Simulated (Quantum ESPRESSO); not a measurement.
# MoPd (P-6m2) in Quantum ESPRESSO: equation of state

How stiff is MoPd in PBEsol, and what volume does it want? The cell is scaled to several volumes.

All numbers are computed with Quantum ESPRESSO 7.5; they aren't measurements. Logs are shortened: lines on timing, memory, paths and dates and some standing lists are left out, and cuts for length are marked.

## (1) The crystal as given

The structure is hexagonal, space group P-6m2 (No. 187). Conventional cell: a = 2.794 Å, b = 2.794 Å, c = 4.566 Å, α = 90.00°, β = 90.00°, γ = 120.00°. Pd (site symmetry -6m2) is surrounded by 6 Pd at 2.79 Å and 6 Mo at 2.80 Å. Around Mo (site symmetry -6m2) lie 6 Mo at 2.79 Å and 6 Pd at 2.80 Å.

The cell comes from a database or a generator and needn't be the stable form of this composition.

## (2) Single point, PBEsol, 14.51 Å³/atom

pw.in reads:

```
&CONTROL
  calculation = 'scf'
  prefix = 'pwscf'
  outdir = './tmp'
  pseudo_dir = './pseudo'
  tstress = .true.
  disk_io = 'nowf'
/
&SYSTEM
  ibrav = 0
  nat = 2
  ntyp = 2
  ecutwfc = 45
  ecutrho = 360
  nbnd = 22
  occupations = 'smearing'
  smearing = 'fd'
  degauss = 0.00367493
/
&ELECTRONS
  conv_thr = 4d-10
  electron_maxstep = 120
  mixing_beta = 0.5
/
ATOMIC_SPECIES
Pd   106.4200 pd_pbesol_v1.4.uspp.F.UPF
Mo    95.9500 mo_pbesol_v1.uspp.F.UPF
CELL_PARAMETERS angstrom
   2.7368617858    0.0000000000    0.0000000000
  -1.3684308929    2.3701918332    0.0000000000
   0.0000000000    0.0000000000    4.4731535988
ATOMIC_POSITIONS crystal
Pd     0.3333333333    0.6666666667    0.0000000000
Mo     0.6666666667    0.3333333333    0.5000000000
K_POINTS automatic
11 11 6 0 0 0
```

Potentials or basis: GBRV 1.5 PBEsol.

Command:

```sh
$ OMP_NUM_THREADS=1 mpirun -n 2 pw.x -nk 2 -in pw.in > pw.out
```

pw.out:

```text
This program is part of the open-source Quantum ESPRESSO suite
     for quantum simulation of materials; please cite
[... 13 lines left out ...]
     --------------------
     sticks:   dense  smooth     PW     G-vecs:    dense   smooth      PW
     Sum         661     337    109                22635     8005    1425

     Using Slab Decomposition

     bravais-lattice index     =            0
     lattice parameter (alat)  =       5.1719  a.u.
     unit-cell volume          =     195.8154 (a.u.)^3
     number of atoms/cell      =            2
     number of atomic types    =            2
     number of electrons       =        30.00
     number of Kohn-Sham states=           22
     kinetic-energy cutoff     =      45.0000  Ry
     charge density cutoff     =     360.0000  Ry
     scf convergence threshold =      4.0E-10
     mixing beta               =       0.5000
     number of iterations used =            8  plain     mixing
     Exchange-correlation= SLA  PW   PSX  PSC
                           (   1   4  10   8   0   0   0)

     celldm(1)=   5.171919  celldm(2)=   0.000000  celldm(3)=   0.000000
     celldm(4)=   0.000000  celldm(5)=   0.000000  celldm(6)=   0.000000

     crystal axes: (cart. coord. in units of alat)
               a(1) = (   1.000000   0.000000   0.000000 )
               a(2) = (  -0.500000   0.866025   0.000000 )
               a(3) = (   0.000000   0.000000   1.634410 )

     reciprocal axes: (cart. coord. in units 2 pi/alat)
               b(1) = (  1.000000  0.577350 -0.000000 )
               b(2) = (  0.000000  1.154701  0.000000 )
               b(3) = (  0.000000 -0.000000  0.611842 )

     PseudoPot. # 1 for Pd read from file:
     pd_pbesol_v1.4.uspp.F.UPF
     Pseudo is Ultrasoft + core correction, Zval = 16.0
     Generated by new atomic code, or converted to UPF format
     Using radial grid of  887 points,  6 beta functions with:
                l(1) =   0
                l(2) =   0
                l(3) =   1
                l(4) =   1
                l(5) =   2
                l(6) =   2
     Q(r) pseudized with  8 coefficients,  rinner =    1.130   1.130   1.130
                                                       1.130   1.130

     PseudoPot. # 2 for Mo read from file:
     mo_pbesol_v1.uspp.F.UPF
     Pseudo is Ultrasoft + core correction, Zval = 14.0
     Generated by new atomic code, or converted to UPF format
     Using radial grid of  889 points,  6 beta functions with:
                l(1) =   0
                l(2) =   0
                l(3) =   1
                l(4) =   1
                l(5) =   2
                l(6) =   2
     Q(r) pseudized with  6 coefficients,  rinner =    1.000   1.000   1.000
                                                       1.000   1.000

     atomic species   valence    mass     pseudopotential
     Pd               16.00   106.42000     Pd( 1.00)
     Mo               14.00    95.95000     Mo( 1.00)

     12 Sym. Ops. (no inversion) found

   Cartesian axes

     site n.     atom                  positions (alat units)
         1        Pd     tau(   1) = (  -0.0000000   0.5773503   0.0000000  )
         2        Mo     tau(   2) = (   0.5000000   0.2886751   0.8172049  )

     number of k points=    64  Fermi-Dirac smearing, width (Ry)=  0.0037
                       cart. coord. in units 2pi/alat
        k(    1) = (   0.0000000   0.0000000   0.0000000), wk =   0.0027548
        k(    2) = (   0.0000000   0.0000000   0.1019736), wk =   0.0055096
        k(    3) = (   0.0000000   0.0000000   0.2039472), wk =   0.0055096
        k(    4) = (   0.0000000   0.0000000  -0.3059208), wk =   0.0027548
        k(    5) = (   0.0000000   0.1049728   0.0000000), wk =   0.0165289
        k(    6) = (   0.0000000   0.1049728   0.1019736), wk =   0.0330579
[... 56 lines left out ...]
        k(   63) = (   0.2727273   0.5773503   0.2039472), wk =   0.0330579
        k(   64) = (   0.2727273   0.5773503  -0.3059208), wk =   0.0165289

     Dense  grid:    22635 G-vectors     FFT dimensions: (  32,  32,  54)

     Smooth grid:     8005 G-vectors     FFT dimensions: (  24,  24,  40)

     Initial potential from superposition of free atoms

     starting charge      29.4990, renormalised to      30.0000

     negative rho (up, down):  7.499E-02 0.000E+00
     Starting wfcs are   25 randomized atomic wfcs

     Self-consistent Calculation

     iteration #  1     ecut=    45.00 Ry     beta= 0.50
     Davidson diagonalization with overlap
     ethr =  1.00E-02,  avg # of iterations =  4.3

     negative rho (up, down):  7.409E-02 0.000E+00

     total energy              =    -334.10730572 Ry
     estimated scf accuracy    <       6.43850741 Ry

     iteration #  2     ecut=    45.00 Ry     beta= 0.50
     Davidson diagonalization with overlap
     ethr =  1.00E-02,  avg # of iterations =  2.9

     negative rho (up, down):  7.725E-02 0.000E+00

     total energy              =    -336.49222843 Ry
     estimated scf accuracy    <      19.72393134 Ry

     iteration #  3     ecut=    45.00 Ry     beta= 0.50
     Davidson diagonalization with overlap
     ethr =  1.00E-02,  avg # of iterations =  2.1

     negative rho (up, down):  7.774E-02 0.000E+00

     total energy              =    -337.84106956 Ry
     estimated scf accuracy    <       1.67491469 Ry

     iteration #  4     ecut=    45.00 Ry     beta= 0.50
     Davidson diagonalization with overlap
     ethr =  5.58E-03,  avg # of iterations =  1.2

     negative rho (up, down):  7.813E-02 0.000E+00

     total energy              =    -337.96005250 Ry
     estimated scf accuracy    <       0.06451292 Ry

     iteration #  5     ecut=    45.00 Ry     beta= 0.50
     Davidson diagonalization with overlap
     ethr =  2.15E-04,  avg # of iterations =  4.6

     negative rho (up, down):  7.829E-02 0.000E+00

     total energy              =    -337.96669987 Ry
     estimated scf accuracy    <       0.05176784 Ry
[... 37 lines left out ...]
     iteration # 10     ecut=    45.00 Ry     beta= 0.50
     Davidson diagonalization with overlap
     ethr =  7.36E-08,  avg # of iterations =  1.0

     negative rho (up, down):  7.853E-02 0.000E+00

     total energy              =    -337.97798367 Ry
     estimated scf accuracy    <          6.2E-09 Ry

     iteration # 11     ecut=    45.00 Ry     beta= 0.50
     Davidson diagonalization with overlap
     ethr =  2.08E-11,  avg # of iterations =  4.7

     negative rho (up, down):  7.853E-02 0.000E+00

     total energy              =    -337.97798369 Ry
     estimated scf accuracy    <       0.00000008 Ry

     iteration # 12     ecut=    45.00 Ry     beta= 0.50
     Davidson diagonalization with overlap
     ethr =  2.08E-11,  avg # of iterations =  2.3

     negative rho (up, down):  7.853E-02 0.000E+00

     total energy              =    -337.97798370 Ry
     estimated scf accuracy    <          6.8E-09 Ry

     iteration # 13     ecut=    45.00 Ry     beta= 0.50
     Davidson diagonalization with overlap
     ethr =  2.08E-11,  avg # of iterations =  1.0

     negative rho (up, down):  7.853E-02 0.000E+00

     End of self-consistent calculation

          k = 0.0000 0.0000 0.0000 (  1003 PWs)   bands (ev):

   -39.6091 -29.6098 -29.1378 -29.1378 -13.8065 -12.9197 -12.9197  13.5337
    15.3639  17.9314  17.9314  18.7347  19.0254  19.0254  20.7398  20.7398
    22.1119  23.8185  23.8185  30.7503  35.4370  38.0524

          k = 0.0000 0.0000 0.1020 (  1014 PWs)   bands (ev):

   -39.6097 -29.6072 -29.1378 -29.1378 -13.8153 -12.9199 -12.9199  13.8131
    15.4443  17.8964  17.8964  18.5742  18.9698  18.9698  20.8753  20.8753
    21.3213  23.8228  23.8228  31.7964  35.2032  37.9249

          k = 0.0000 0.0000 0.2039 (  1020 PWs)   bands (ev):

   -39.6108 -29.6020 -29.1378 -29.1378 -13.8328 -12.9202 -12.9202  14.5228
    15.6465  17.8421  17.8421  18.0984  18.8454  18.8454  19.9506  21.1702
    21.1702  23.8012  23.8012  33.7572  35.0487  37.5774

          k = 0.0000 0.0000-0.3059 (  1038 PWs)   bands (ev):

   -39.6114 -29.5994 -29.1378 -29.1378 -13.8416 -12.9205 -12.9205  15.0119
    15.8342  17.6158  17.8219  17.8219  18.7783  18.7783  19.3647  21.3316
    21.3316  23.7719  23.7719  34.6267  34.9691  38.7257

          k = 0.0000 0.1050 0.0000 (  1019 PWs)   bands (ev):

   -39.5920 -29.6059 -29.1647 -29.1444 -13.7916 -13.0329 -12.9451  13.8252
    15.5724  17.7442  18.1115  18.7151  18.9380  18.9463  20.5320  21.0294
    21.3553  23.8161  24.9376  30.7166  36.0813  38.4331

          k = 0.0000 0.1050 0.1020 (  1010 PWs)   bands (ev):

   -39.5925 -29.6035 -29.1647 -29.1444 -13.7995 -13.0327 -12.9452  14.0934
    15.6599  17.7334  18.0725  18.5919  18.7303  18.9214  20.6418  21.0660
    21.1364  23.7977  24.4672  31.8530  35.8289  38.2708

          k = 0.0000 0.1050 0.2039 (  1018 PWs)   bands (ev):

   -39.5936 -29.5987 -29.1648 -29.1443 -13.8154 -13.0326 -12.9456  14.7795
    15.8842  17.6972  18.0162  18.0993  18.3564  18.8549  20.2162  21.0933
    21.3937  23.7239  23.9163  33.9664  35.6456  37.7514

          k = 0.0000 0.1050-0.3059 (  1006 PWs)   bands (ev):

   -39.5941 -29.5963 -29.1648 -29.1443 -13.8233 -13.0324 -12.9458  15.2637
    16.1054  17.3855  17.8244  17.9974  18.2225  18.8091  19.8688  21.2727
    21.5469  23.6634  23.7214  34.9447  35.6336  38.5812
[... 307 lines left out ...]
          k = 0.2727 0.4724-0.3059 (  1006 PWs)   bands (ev):

   -39.3760 -29.5582 -29.4116 -29.3083 -14.0110 -13.6012 -13.5955  16.2140
    16.3663  17.1362  17.4796  17.9100  19.4132  20.3731  20.8070  21.8923
    23.7773  26.1998  28.8696  32.2542  32.6630  33.3442

          k = 0.2727 0.5774 0.0000 (   992 PWs)   bands (ev):

   -39.3648 -29.5545 -29.4015 -29.3375 -13.9835 -13.7231 -13.5916  15.9401
    16.7343  17.1290  17.5374  17.6827  19.4645  20.4249  21.9762  22.5326
    22.6638  27.3195  28.3068  29.3638  34.8967  35.0125

          k = 0.2727 0.5774 0.1020 (   992 PWs)   bands (ev):

   -39.3646 -29.5549 -29.4019 -29.3377 -13.9821 -13.7227 -13.5895  16.0526
    16.7694  17.0160  17.3095  17.8468  19.4940  20.5285  21.7498  22.1480
    22.9090  27.7179  28.3602  29.7321  33.7248  34.0725

          k = 0.2727 0.5774 0.2039 (  1001 PWs)   bands (ev):

   -39.3644 -29.5558 -29.4027 -29.3382 -13.9795 -13.7217 -13.5854  16.2444
    16.7491  16.9743  17.1000  17.9739  19.5232  20.6456  21.0293  21.8688
    23.4069  27.7158  29.0932  30.8008  32.5306  32.8150

          k = 0.2727 0.5774-0.3059 (  1010 PWs)   bands (ev):

   -39.3643 -29.5562 -29.4032 -29.3384 -13.9782 -13.7212 -13.5834  16.3619
    16.5273  17.0665  17.1997  17.9682  19.5628  20.2689  21.0888  21.7123
    23.7014  27.4366  30.2004  30.8355  32.3761  32.3820

     the Fermi energy is    21.4040 ev

!    total energy              =    -337.97798370 Ry
     estimated scf accuracy    <          1.2E-11 Ry
     smearing contrib. (-TS)   =      -0.00074400 Ry
     internal energy E=F+TS    =    -337.97723971 Ry

     The total energy is F=E-TS. E is the sum of the following terms:
     one-electron contribution =     -57.37480904 Ry
     hartree contribution      =      52.28674933 Ry
     xc contribution           =     -50.42510073 Ry
     ewald contribution        =    -282.46407927 Ry

     convergence has been achieved in  13 iterations

     Computing stress (Cartesian axis) and pressure

     negative rho (up, down):  7.853E-02 0.000E+00
          total   stress  (Ry/bohr**3)                   (kbar)     P=       39.72
   0.00027217  -0.00000000   0.00000000           40.04       -0.00        0.00
   0.00000000   0.00027217   0.00000000            0.00       40.04        0.00
   0.00000000   0.00000000   0.00026561            0.00        0.00       39.07

=------------------------------------------------------------------------------=
   JOB DONE.
=------------------------------------------------------------------------------=
```

It took 9.7 s on 2 MPI ranks of Intel Xeon 6975P-C (Granite Rapids), shared host; peak memory 0.2 GiB.

What came out:

```yaml
Free_energy: -4598.4247 eV
Pressure: 4.0 GPa
Band_gap_on_the_k_mesh: none (metal or under the smearing width)
```

## (3) Single point, PBEsol, 14.82 Å³/atom

Edit pw.in of step 2 so:

```diff
@@ -28,5 +28,5 @@
 CELL_PARAMETERS angstrom
-   2.7368617858    0.0000000000    0.0000000000
-  -1.3684308929    2.3701918332    0.0000000000
-   0.0000000000    0.0000000000    4.4731535988
+   2.7561360954    0.0000000000    0.0000000000
+  -1.3780680477    2.3868838749    0.0000000000
+   0.0000000000    0.0000000000    4.5046557184
 ATOMIC_POSITIONS crystal
```

Potentials or basis: GBRV 1.5 PBEsol.

Command:

```sh
$ OMP_NUM_THREADS=1 mpirun -n 2 pw.x -nk 2 -in pw.in > pw.out
```

Run time: 9.4 s. Hardware: 2 MPI ranks of Intel Xeon 6975P-C (Granite Rapids), shared host; peak memory 0.2 GiB.

The run converged. Its results:

```
Free energy            : -4598.4309 eV
Pressure               : -1.5 GPa
Band gap on the k mesh : none (metal or under the smearing width)
```

## (4) Single point, PBEsol, 15.13 Å³/atom

Edit pw.in of step 3 so:

```diff
@@ -28,5 +28,5 @@
 CELL_PARAMETERS angstrom
-   2.7561360954    0.0000000000    0.0000000000
-  -1.3780680477    2.3868838749    0.0000000000
-   0.0000000000    0.0000000000    4.5046557184
+   2.7751445312    0.0000000000    0.0000000000
+  -1.3875722656    2.4033456632    0.0000000000
+   0.0000000000    0.0000000000    4.5357232913
 ATOMIC_POSITIONS crystal
```

Command:

```sh
$ OMP_NUM_THREADS=1 mpirun -n 2 pw.x -nk 2 -in pw.in > pw.out
```

Run time: 9.7 s. Hardware: 2 MPI ranks of Intel Xeon 6975P-C (Granite Rapids), shared host; peak memory 0.2 GiB.

The run converged. Its results:

```
Free energy            : -4598.4172 eV
Pressure               : -6.4 GPa
Band gap on the k mesh : none (metal or under the smearing width)
```

## (5) Single point, PBEsol, 15.43 Å³/atom

Edit pw.in of step 4 so:

```diff
@@ -28,5 +28,5 @@
 CELL_PARAMETERS angstrom
-   2.7751445312    0.0000000000    0.0000000000
-  -1.3875722656    2.4033456632    0.0000000000
-   0.0000000000    0.0000000000    4.5357232913
+   2.7938960766    0.0000000000    0.0000000000
+  -1.3969480383    2.4195849779    0.0000000000
+   0.0000000000    0.0000000000    4.5663710000
 ATOMIC_POSITIONS crystal
```

Command:

```sh
$ OMP_NUM_THREADS=1 mpirun -n 2 pw.x -nk 2 -in pw.in > pw.out
```

Run time: 9.6 s. Hardware: 2 MPI ranks of Intel Xeon 6975P-C (Granite Rapids), shared host; peak memory 0.2 GiB.

The run converged. Its results:

```yaml
Free_energy: -4598.3857 eV
Pressure: -10.7 GPa
Band_gap_on_the_k_mesh: none (metal or under the smearing width)
```

(Part 1 of 2 ends here.)
